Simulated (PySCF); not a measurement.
# Ways to converge the SCF of BTe⁺ (triplet), part 2 of 2

PySCF 2.14.0; each run moves one setting of the base script, with the edits that it forces. Earlier steps stand in the parts before.

## 6. Initial guess huckel

Variant 4 changes initial guess: minao → huckel.

The input, input.py:

```python
from pyscf import gto, scf, mp

mol = gto.M(
    atom='B 0 0 0; Te 0 0 2.235',
    basis='def2-svpd',
    ecp={'Te': 'def2-svpd'},
    charge=1,
    spin=2,
    verbose=4,
)
mf = scf.UHF(mol)
mf.init_guess = 'huckel'
mf.kernel()
mp.MP2(mf, frozen=5).kernel()
mf.dip_moment()
print('orbital energies (hartree):', [e[max(0, n-3):n+3].round(4) for e, n in zip(mf.mo_energy, mol.nelec)])
```

Run with:

```sh
$ OMP_NUM_THREADS=1 python input.py
```

Standard output:

```text
PySCF version 2.14.0

[INPUT] verbose = 4
[INPUT] num. atoms = 2
[INPUT] num. electrons = 28
[INPUT] charge = 1
[INPUT] spin (= nelec alpha-beta = 2S) = 2
[INPUT] symmetry False subgroup None
[INPUT] Mole.unit = angstrom
[INPUT] Symbol           X                Y                Z      unit          X                Y                Z       unit  Magmom
[INPUT]  1 B      0.000000000000   0.000000000000   0.000000000000 AA    0.000000000000   0.000000000000   0.000000000000 Bohr   0.0
[INPUT]  2 Te     0.000000000000   0.000000000000   2.235000000000 AA    0.000000000000   0.000000000000   4.223537888403 Bohr   0.0

nuclear repulsion = 28.4121992440268
number of shells = 21
number of NR pGTOs = 100
number of NR cGTOs = 55
basis = def2-svpd
ecp = {'Te': 'def2-svpd'}

******** <class 'pyscf.scf.uhf.UHF'> ********
method = UHF
initial guess = huckel
damping factor = 0
level_shift factor = 0
DIIS = <class 'pyscf.scf.diis.CDIIS'>
diis_start_cycle = 1
diis_space = 8
diis_damp = 0
SCF conv_tol = 1e-09
SCF conv_tol_grad = None
SCF max_cycles = 50
direct_scf = True
direct_scf_tol = 1e-13
number electrons alpha = 15  beta = 13
Set gradient conv threshold to 3.16228e-05
Initial guess from on-the-fly Huckel, doi:10.1021/acs.jctc.8b01089.
Spherically averaged atomic HF for {'B', 'Te'}

******** <class 'pyscf.scf.atom_hf.AtomSphAverageRHF'> ********
method = AtomSphAverageRHF
initial guess = minao
damping factor = 0
level_shift factor = 0
DIIS = <class 'pyscf.scf.diis.CDIIS'>
diis_start_cycle = 1
diis_space = 8
diis_damp = 0
SCF conv_tol = 1e-09
SCF conv_tol_grad = None
SCF max_cycles = 50
direct_scf = True
direct_scf_tol = 1e-13
atom = B
Set gradient conv threshold to 3.16228e-05
Initial guess from minao.
init E= -24.3081086272306
cycle= 1 E= -24.3414919517374  delta_E= -0.0334  |g|=    0  |ddm|= 0.445
cycle= 2 E= -24.3428130098671  delta_E= -0.00132  |g|=    0  |ddm|= 0.129
cycle= 3 E= -24.3428726291412  delta_E= -5.96e-05  |g|=    0  |ddm|= 0.0159
cycle= 4 E= -24.342872854147  delta_E= -2.25e-07  |g|=    0  |ddm|= 0.00304
cycle= 5 E= -24.3428728553403  delta_E= -1.19e-09  |g|=    0  |ddm|= 0.000131
cycle= 6 E= -24.3428728553644  delta_E= -2.41e-11  |g|=    0  |ddm|= 2.72e-05
Extra cycle  E= -24.3428728553644  delta_E= -3.55e-15  |g|=    0  |ddm|= 2.41e-07
Atomic HF for atom  B  converged. SCF energy = -24.3428728553644

******** <class 'pyscf.scf.atom_hf.AtomSphAverageRHF'> ********
method = AtomSphAverageRHF
initial guess = minao
damping factor = 0
level_shift factor = 0
DIIS = <class 'pyscf.scf.diis.CDIIS'>
diis_start_cycle = 1
diis_space = 8
diis_damp = 0
SCF conv_tol = 1e-09
SCF conv_tol_grad = None
SCF max_cycles = 50
direct_scf = True
direct_scf_tol = 1e-13
atom = Te
Set gradient conv threshold to 3.16228e-05
Initial guess from minao.
init E= -238.288510907566
cycle= 1 E= -266.221235030744  delta_E= -27.9  |g|=    0  |ddm|= 6.78
cycle= 2 E= -266.706934135173  delta_E= -0.486  |g|=    0  |ddm|= 3.71
cycle= 3 E= -266.758905429188  delta_E= -0.052  |g|=    0  |ddm|= 0.674
cycle= 4 E= -266.759255256928  delta_E= -0.00035  |g|=    0  |ddm|= 0.0994
cycle= 5 E= -266.759270762693  delta_E= -1.55e-05  |g|=    0  |ddm|= 0.0215
cycle= 6 E= -266.759270897033  delta_E= -1.34e-07  |g|=    0  |ddm|= 0.00296
cycle= 7 E= -266.759270897372  delta_E= -3.39e-10  |g|=    0  |ddm|= 0.000125
Extra cycle  E= -266.759270897375  delta_E= -3.07e-12  |g|=    0  |ddm|= 8.43e-06
Atomic HF for atom  Te  converged. SCF energy = -266.759270897375

[... the frontier-level lines of each cycle are left out ...]

init E= -290.989981833348
cycle= 1 E= -291.218550050253  delta_E= -0.229  |g|= 0.174  |ddm|= 0.981
cycle= 2 E= -291.247005908519  delta_E= -0.0285  |g|= 0.076  |ddm|= 0.427
cycle= 3 E= -291.255247096045  delta_E= -0.00824  |g|= 0.0398  |ddm|= 0.142
cycle= 4 E= -291.260897542356  delta_E= -0.00565  |g|= 0.0232  |ddm|= 0.151
cycle= 5 E= -291.26345546625  delta_E= -0.00256  |g|= 0.0093  |ddm|= 0.142
cycle= 6 E= -291.263807310724  delta_E= -0.000352  |g|= 0.00435  |ddm|= 0.0493
cycle= 7 E= -291.263912718559  delta_E= -0.000105  |g|= 0.00203  |ddm|= 0.0353
cycle= 8 E= -291.263928859191  delta_E= -1.61e-05  |g|= 0.00116  |ddm|= 0.00912
cycle= 9 E= -291.263939045506  delta_E= -1.02e-05  |g|= 0.000797  |ddm|= 0.00811
cycle= 10 E= -291.263946300327  delta_E= -7.25e-06  |g|= 0.000525  |ddm|= 0.00739
cycle= 11 E= -291.263950480754  delta_E= -4.18e-06  |g|= 0.00019  |ddm|= 0.00855
cycle= 12 E= -291.263950815099  delta_E= -3.34e-07  |g|= 9.41e-05  |ddm|= 0.002
cycle= 13 E= -291.263950889453  delta_E= -7.44e-08  |g|= 3.51e-05  |ddm|= 0.000997
cycle= 14 E= -291.263950896926  delta_E= -7.47e-09  |g|= 7.03e-06  |ddm|= 0.000343
cycle= 15 E= -291.263950897147  delta_E= -2.21e-10  |g|= 2.2e-06  |ddm|= 5.68e-05
Extra cycle  E= -291.263950897156  delta_E= -9.09e-12  |g|= 1.15e-06  |ddm|= 5.5e-06
converged SCF energy = -291.263950897156  <S^2> = 2.0271139  2S+1 = 3.0180218

******** <class 'pyscf.mp.ump2.UMP2'> ********
nocc = (np.int64(10), np.int64(8)), nmo = (50, 50)
frozen orbitals 5
E(UMP2) = -291.398536199352  E_corr = -0.134585302195748
E(SCS-UMP2) = -291.393941852981  E_corr = -0.129990955825102
E_corr(same-spin) = -0.0363593155497648
E_corr(oppo-spin) = -0.0982259866459837

WARN: System has nonzero charge 1; the dipole moment is origin-dependent.
Location of origin: [0. 0. 0.]

Dipole moment(X, Y, Z, Debye): -0.00000,  0.00000,  5.70502
orbital energies (hartree): [array([-0.6672, -0.6295, -0.5792, -0.2199, -0.2122, -0.1119]), array([-1.002 , -0.7344, -0.5577, -0.2673, -0.2443, -0.1804])]
```

Wall time 1.4 s (1 thread of Intel Xeon Platinum 8488C, shared host).

Result: E(SCF) = -291.263951 Eh (no change), 15 cycles, E(MP2) − E(SCF) = -0.13459 Eh, ⟨S²⟩ = 2.027.

## 7. Convergence threshold 1e-11 hartree

Variant 5 changes convergence threshold: default → 1e-11 hartree.

The input, input.py:

```python
from pyscf import gto, scf, mp

mol = gto.M(
    atom='B 0 0 0; Te 0 0 2.235',
    basis='def2-svpd',
    ecp={'Te': 'def2-svpd'},
    charge=1,
    spin=2,
    verbose=4,
)
mf = scf.UHF(mol)
mf.conv_tol = 1e-11
mf.kernel()
mp.MP2(mf, frozen=5).kernel()
mf.dip_moment()
print('orbital energies (hartree):', [e[max(0, n-3):n+3].round(4) for e, n in zip(mf.mo_energy, mol.nelec)])
```

Run with:

```sh
$ OMP_NUM_THREADS=1 python input.py
```

Standard output:

```text
PySCF version 2.14.0

[INPUT] verbose = 4
[INPUT] num. atoms = 2
[INPUT] num. electrons = 28
[INPUT] charge = 1
[INPUT] spin (= nelec alpha-beta = 2S) = 2
[INPUT] symmetry False subgroup None
[INPUT] Mole.unit = angstrom
[INPUT] Symbol           X                Y                Z      unit          X                Y                Z       unit  Magmom
[INPUT]  1 B      0.000000000000   0.000000000000   0.000000000000 AA    0.000000000000   0.000000000000   0.000000000000 Bohr   0.0
[INPUT]  2 Te     0.000000000000   0.000000000000   2.235000000000 AA    0.000000000000   0.000000000000   4.223537888403 Bohr   0.0

nuclear repulsion = 28.4121992440268
number of shells = 21
number of NR pGTOs = 100
number of NR cGTOs = 55
basis = def2-svpd
ecp = {'Te': 'def2-svpd'}

******** <class 'pyscf.scf.uhf.UHF'> ********
method = UHF
initial guess = minao
damping factor = 0
level_shift factor = 0
DIIS = <class 'pyscf.scf.diis.CDIIS'>
diis_start_cycle = 1
diis_space = 8
diis_damp = 0
SCF conv_tol = 1e-11
SCF conv_tol_grad = None
SCF max_cycles = 50
direct_scf = True
direct_scf_tol = 1e-13
number electrons alpha = 15  beta = 13
Set gradient conv threshold to 3.16228e-06
init E= -262.778704097192
[... the frontier-level lines of each cycle are left out ...]

cycle= 1 E= -290.284330086975  delta_E= -27.5  |g|= 1.34  |ddm|= 5.43
cycle= 2 E= -289.406030193441  delta_E= 0.878  |g|= 1.46  |ddm|= 4.29
cycle= 3 E= -291.110163729394  delta_E= -1.7  |g|= 0.342  |ddm|= 2.23
cycle= 4 E= -291.245894647426  delta_E= -0.136  |g|= 0.0829  |ddm|= 0.765
cycle= 5 E= -291.258767953963  delta_E= -0.0129  |g|= 0.0398  |ddm|= 0.252
cycle= 6 E= -291.263183347838  delta_E= -0.00442  |g|= 0.0147  |ddm|= 0.167
cycle= 7 E= -291.263838160995  delta_E= -0.000655  |g|= 0.00548  |ddm|= 0.0715
cycle= 8 E= -291.263923439426  delta_E= -8.53e-05  |g|= 0.00193  |ddm|= 0.0244
cycle= 9 E= -291.263940517839  delta_E= -1.71e-05  |g|= 0.000974  |ddm|= 0.0102
cycle= 10 E= -291.263946291975  delta_E= -5.77e-06  |g|= 0.000523  |ddm|= 0.00585
cycle= 11 E= -291.263948455936  delta_E= -2.16e-06  |g|= 0.00036  |ddm|= 0.00344
cycle= 12 E= -291.263949814758  delta_E= -1.36e-06  |g|= 0.000248  |ddm|= 0.0029
cycle= 13 E= -291.263950778991  delta_E= -9.64e-07  |g|= 9.44e-05  |ddm|= 0.00392
cycle= 14 E= -291.263950888067  delta_E= -1.09e-07  |g|= 3.51e-05  |ddm|= 0.00151
cycle= 15 E= -291.263950894873  delta_E= -6.81e-09  |g|= 1.87e-05  |ddm|= 0.000271
cycle= 16 E= -291.263950896845  delta_E= -1.97e-09  |g|= 7.45e-06  |ddm|= 0.000135
cycle= 17 E= -291.263950897153  delta_E= -3.08e-10  |g|= 1.51e-06  |ddm|= 6.86e-05
cycle= 18 E= -291.263950897159  delta_E= -6.14e-12  |g|= 7.3e-07  |ddm|= 6.25e-06
Extra cycle  E= -291.26395089716  delta_E= -1.36e-12  |g|= 4.32e-07  |ddm|= 1.5e-06
converged SCF energy = -291.26395089716  <S^2> = 2.0271143  2S+1 = 3.0180221

******** <class 'pyscf.mp.ump2.UMP2'> ********
nocc = (np.int64(10), np.int64(8)), nmo = (50, 50)
frozen orbitals 5
E(UMP2) = -291.398536425143  E_corr = -0.1345855279822
E(SCS-UMP2) = -291.393942048912  E_corr = -0.12999115175142
E_corr(same-spin) = -0.036359402108331
E_corr(oppo-spin) = -0.0982261258738691

WARN: System has nonzero charge 1; the dipole moment is origin-dependent.
Location of origin: [0. 0. 0.]

Dipole moment(X, Y, Z, Debye):  0.00000, -0.00000,  5.70503
orbital energies (hartree): [array([-0.6672, -0.6295, -0.5792, -0.2199, -0.2122, -0.1119]), array([-1.002 , -0.7344, -0.5577, -0.2673, -0.2443, -0.1804])]
```

It took 1.6 s on 1 thread of Intel Xeon Platinum 8488C, shared host.

Result: E(SCF) = -291.263951 Eh (no change), 18 cycles, E(MP2) − E(SCF) = -0.13459 Eh, ⟨S²⟩ = 2.027.

## 8. Damping 0.95

Variant 6 changes damping: none → 0.95.

The input, input.py:

```python
from pyscf import gto, scf, mp

mol = gto.M(
    atom='B 0 0 0; Te 0 0 2.235',
    basis='def2-svpd',
    ecp={'Te': 'def2-svpd'},
    charge=1,
    spin=2,
    verbose=4,
)
mf = scf.UHF(mol)
mf.damp = 0.95
mf.diis_start_cycle = 8
mf.kernel()
mp.MP2(mf, frozen=5).kernel()
mf.dip_moment()
print('orbital energies (hartree):', [e[max(0, n-3):n+3].round(4) for e, n in zip(mf.mo_energy, mol.nelec)])
```

Run with:

```sh
$ OMP_NUM_THREADS=1 python input.py
```

Standard output:

```text
PySCF version 2.14.0

[INPUT] verbose = 4
[INPUT] num. atoms = 2
[INPUT] num. electrons = 28
[INPUT] charge = 1
[INPUT] spin (= nelec alpha-beta = 2S) = 2
[INPUT] symmetry False subgroup None
[INPUT] Mole.unit = angstrom
[INPUT] Symbol           X                Y                Z      unit          X                Y                Z       unit  Magmom
[INPUT]  1 B      0.000000000000   0.000000000000   0.000000000000 AA    0.000000000000   0.000000000000   0.000000000000 Bohr   0.0
[INPUT]  2 Te     0.000000000000   0.000000000000   2.235000000000 AA    0.000000000000   0.000000000000   4.223537888403 Bohr   0.0

nuclear repulsion = 28.4121992440268
number of shells = 21
number of NR pGTOs = 100
number of NR cGTOs = 55
basis = def2-svpd
ecp = {'Te': 'def2-svpd'}

******** <class 'pyscf.scf.uhf.UHF'> ********
method = UHF
initial guess = minao
damping factor = 0.95
level_shift factor = 0
DIIS = <class 'pyscf.scf.diis.CDIIS'>
diis_start_cycle = 8
diis_space = 8
diis_damp = 0
SCF conv_tol = 1e-09
SCF conv_tol_grad = None
SCF max_cycles = 50
direct_scf = True
direct_scf_tol = 1e-13
number electrons alpha = 15  beta = 13
Set gradient conv threshold to 3.16228e-05
init E= -262.778704097192
[... the frontier-level lines of each cycle are left out ...]

cycle= 1 E= -290.284330086975  delta_E= -27.5  |g|= 1.34  |ddm|= 5.43

cycle= 2 E= -290.383682305338  delta_E= -0.0994  |g|= 1.27  |ddm|= 0.262

cycle= 3 E= -290.475156236068  delta_E= -0.0915  |g|=  1.2  |ddm|= 0.238

cycle= 4 E= -290.559032996847  delta_E= -0.0839  |g|= 1.14  |ddm|= 0.217

cycle= 5 E= -290.635607216293  delta_E= -0.0766  |g|= 1.08  |ddm|= 0.199

cycle= 6 E= -290.705205340649  delta_E= -0.0696  |g|= 1.02  |ddm|= 0.183

cycle= 7 E= -290.768189683539  delta_E= -0.063  |g|= 0.963  |ddm|= 0.169
cycle= 8 E= -290.860740841719  delta_E= -0.0926  |g|= 0.729  |ddm|= 2.84
cycle= 9 E= -291.059817856163  delta_E= -0.199  |g|= 0.473  |ddm|= 1.74
cycle= 10 E= -291.252737523901  delta_E= -0.193  |g|= 0.0609  |ddm|= 0.828
cycle= 11 E= -291.260737596855  delta_E= -0.008  |g|= 0.0301  |ddm|=  0.2
cycle= 12 E= -291.263434952416  delta_E= -0.0027  |g|= 0.0112  |ddm|= 0.131
cycle= 13 E= -291.263860046401  delta_E= -0.000425  |g|= 0.00379  |ddm|= 0.062
cycle= 14 E= -291.263908804913  delta_E= -4.88e-05  |g|= 0.00204  |ddm|= 0.0158
cycle= 15 E= -291.263928448564  delta_E= -1.96e-05  |g|= 0.00127  |ddm|= 0.00942
cycle= 16 E= -291.263940688666  delta_E= -1.22e-05  |g|= 0.000744  |ddm|= 0.0091
cycle= 17 E= -291.26394630105  delta_E= -5.61e-06  |g|= 0.000503  |ddm|= 0.00596
cycle= 18 E= -291.263949776752  delta_E= -3.48e-06  |g|= 0.000271  |ddm|= 0.00607
cycle= 19 E= -291.263950844128  delta_E= -1.07e-06  |g|= 7.68e-05  |ddm|= 0.00474
cycle= 20 E= -291.263950888432  delta_E= -4.43e-08  |g|= 3.67e-05  |ddm|= 0.000872
cycle= 21 E= -291.263950896061  delta_E= -7.63e-09  |g|= 1.37e-05  |ddm|= 0.000273
cycle= 22 E= -291.263950897105  delta_E= -1.04e-09  |g|= 4.18e-06  |ddm|= 0.000115
cycle= 23 E= -291.263950897154  delta_E= -4.84e-11  |g|= 1.43e-06  |ddm|= 2.35e-05
Extra cycle  E= -291.263950897158  delta_E= -4.55e-12  |g|= 8.27e-07  |ddm|= 3.11e-06
converged SCF energy = -291.263950897158  <S^2> = 2.0271143  2S+1 = 3.018022

******** <class 'pyscf.mp.ump2.UMP2'> ********
nocc = (np.int64(10), np.int64(8)), nmo = (50, 50)
frozen orbitals 5
E(UMP2) = -291.398536495283  E_corr = -0.134585598124517
E(SCS-UMP2) = -291.393942103127  E_corr = -0.129991205968679
E_corr(same-spin) = -0.0363594366700859
E_corr(oppo-spin) = -0.0982261614544313

WARN: System has nonzero charge 1; the dipole moment is origin-dependent.
Location of origin: [0. 0. 0.]

Dipole moment(X, Y, Z, Debye): -0.00000, -0.00000,  5.70503
orbital energies (hartree): [array([-0.6672, -0.6295, -0.5792, -0.2199, -0.2122, -0.1119]), array([-1.002 , -0.7344, -0.5577, -0.2673, -0.2443, -0.1804])]
```

Run time: 1.5 s. Hardware: 1 thread of Intel Xeon Platinum 8488C, shared host.

This run: E(SCF) = -291.263951 Eh (no change), 23 cycles, E(MP2) − E(SCF) = -0.13459 Eh, ⟨S²⟩ = 2.027.

The script also starts DIIS later, which adds to the count of cycles.

## 9. Comparison

What follows sums up all 2 parts.

| run | E(SCF) (hartree) | from base (eV) | cycles | gap, α spin (eV) | after the SCF |
| --- | --- | --- | --- | --- | --- |
| base | -291.263951 | 0 | 17 | 9.78 | MP2 correlation -3.662 eV, core frozen |
| convergence threshold 1e-16 hartree | -291.263951 | 0.0000 | 39 | 9.78 | MP2 correlation -3.662 eV, core frozen |
| cycle limit 200 | -291.263951 | 0.0000 | 17 | 9.78 | MP2 correlation -3.662 eV, core frozen |
| damping 0.5 | -291.263951 | 0.0000 | 20 | 9.78 | MP2 correlation -3.662 eV, core frozen |
| initial guess huckel | -291.263951 | 0.0000 | 15 | 9.78 | MP2 correlation -3.662 eV, core frozen |
| convergence threshold 1e-11 hartree | -291.263951 | 0.0000 | 18 | 9.78 | MP2 correlation -3.662 eV, core frozen |
| damping 0.95 | -291.263951 | 0.0000 | 23 | 9.78 | MP2 correlation -3.662 eV, core frozen |

Wall time on 1 thread of Intel Xeon Platinum 8488C, shared host, start-up included: base 2.2 s; convergence threshold 1e-16 hartree 2.5 s; cycle limit 200 1.4 s; damping 0.5 1.4 s; initial guess huckel 1.4 s; convergence threshold 1e-11 hartree 1.6 s; damping 0.95 1.5 s.

Distance from each run's final energy (log10 hartree) by cycle:

| run | cycle 1 | cycle 2 | cycle 3 | cycle 5 | cycle 8 | cycle 12 |
| --- | --- | --- | --- | --- | --- | --- |
| base | 0.0 | 0.3 | -0.8 | -2.3 | -4.6 | -6.0 |
| convergence threshold 1e-16 hartree | 0.0 | 0.3 | -0.8 | -2.3 | -4.6 | -6.0 |
| cycle limit 200 | 0.0 | 0.3 | -0.8 | -2.3 | -4.6 | -6.0 |
| damping 0.5 | 0.0 | -0.8 | -1.5 | -2.2 | -3.0 | -5.5 |
| initial guess huckel | -1.3 | -1.8 | -2.1 | -3.3 | -4.7 | -7.1 |
| convergence threshold 1e-11 hartree | 0.0 | 0.3 | -0.8 | -2.3 | -4.6 | -6.0 |
| damping 0.95 | 0.0 | -0.1 | -0.1 | -0.2 | -0.4 | -3.3 |

What this shows: With convergence threshold 1e-16 hartree or cycle limit 200 or damping 0.5 or initial guess huckel or convergence threshold 1e-11 hartree or damping 0.95 the SCF ends at the base energy. The base needs 17 cycles and the run with damping 0.95 needs 23.
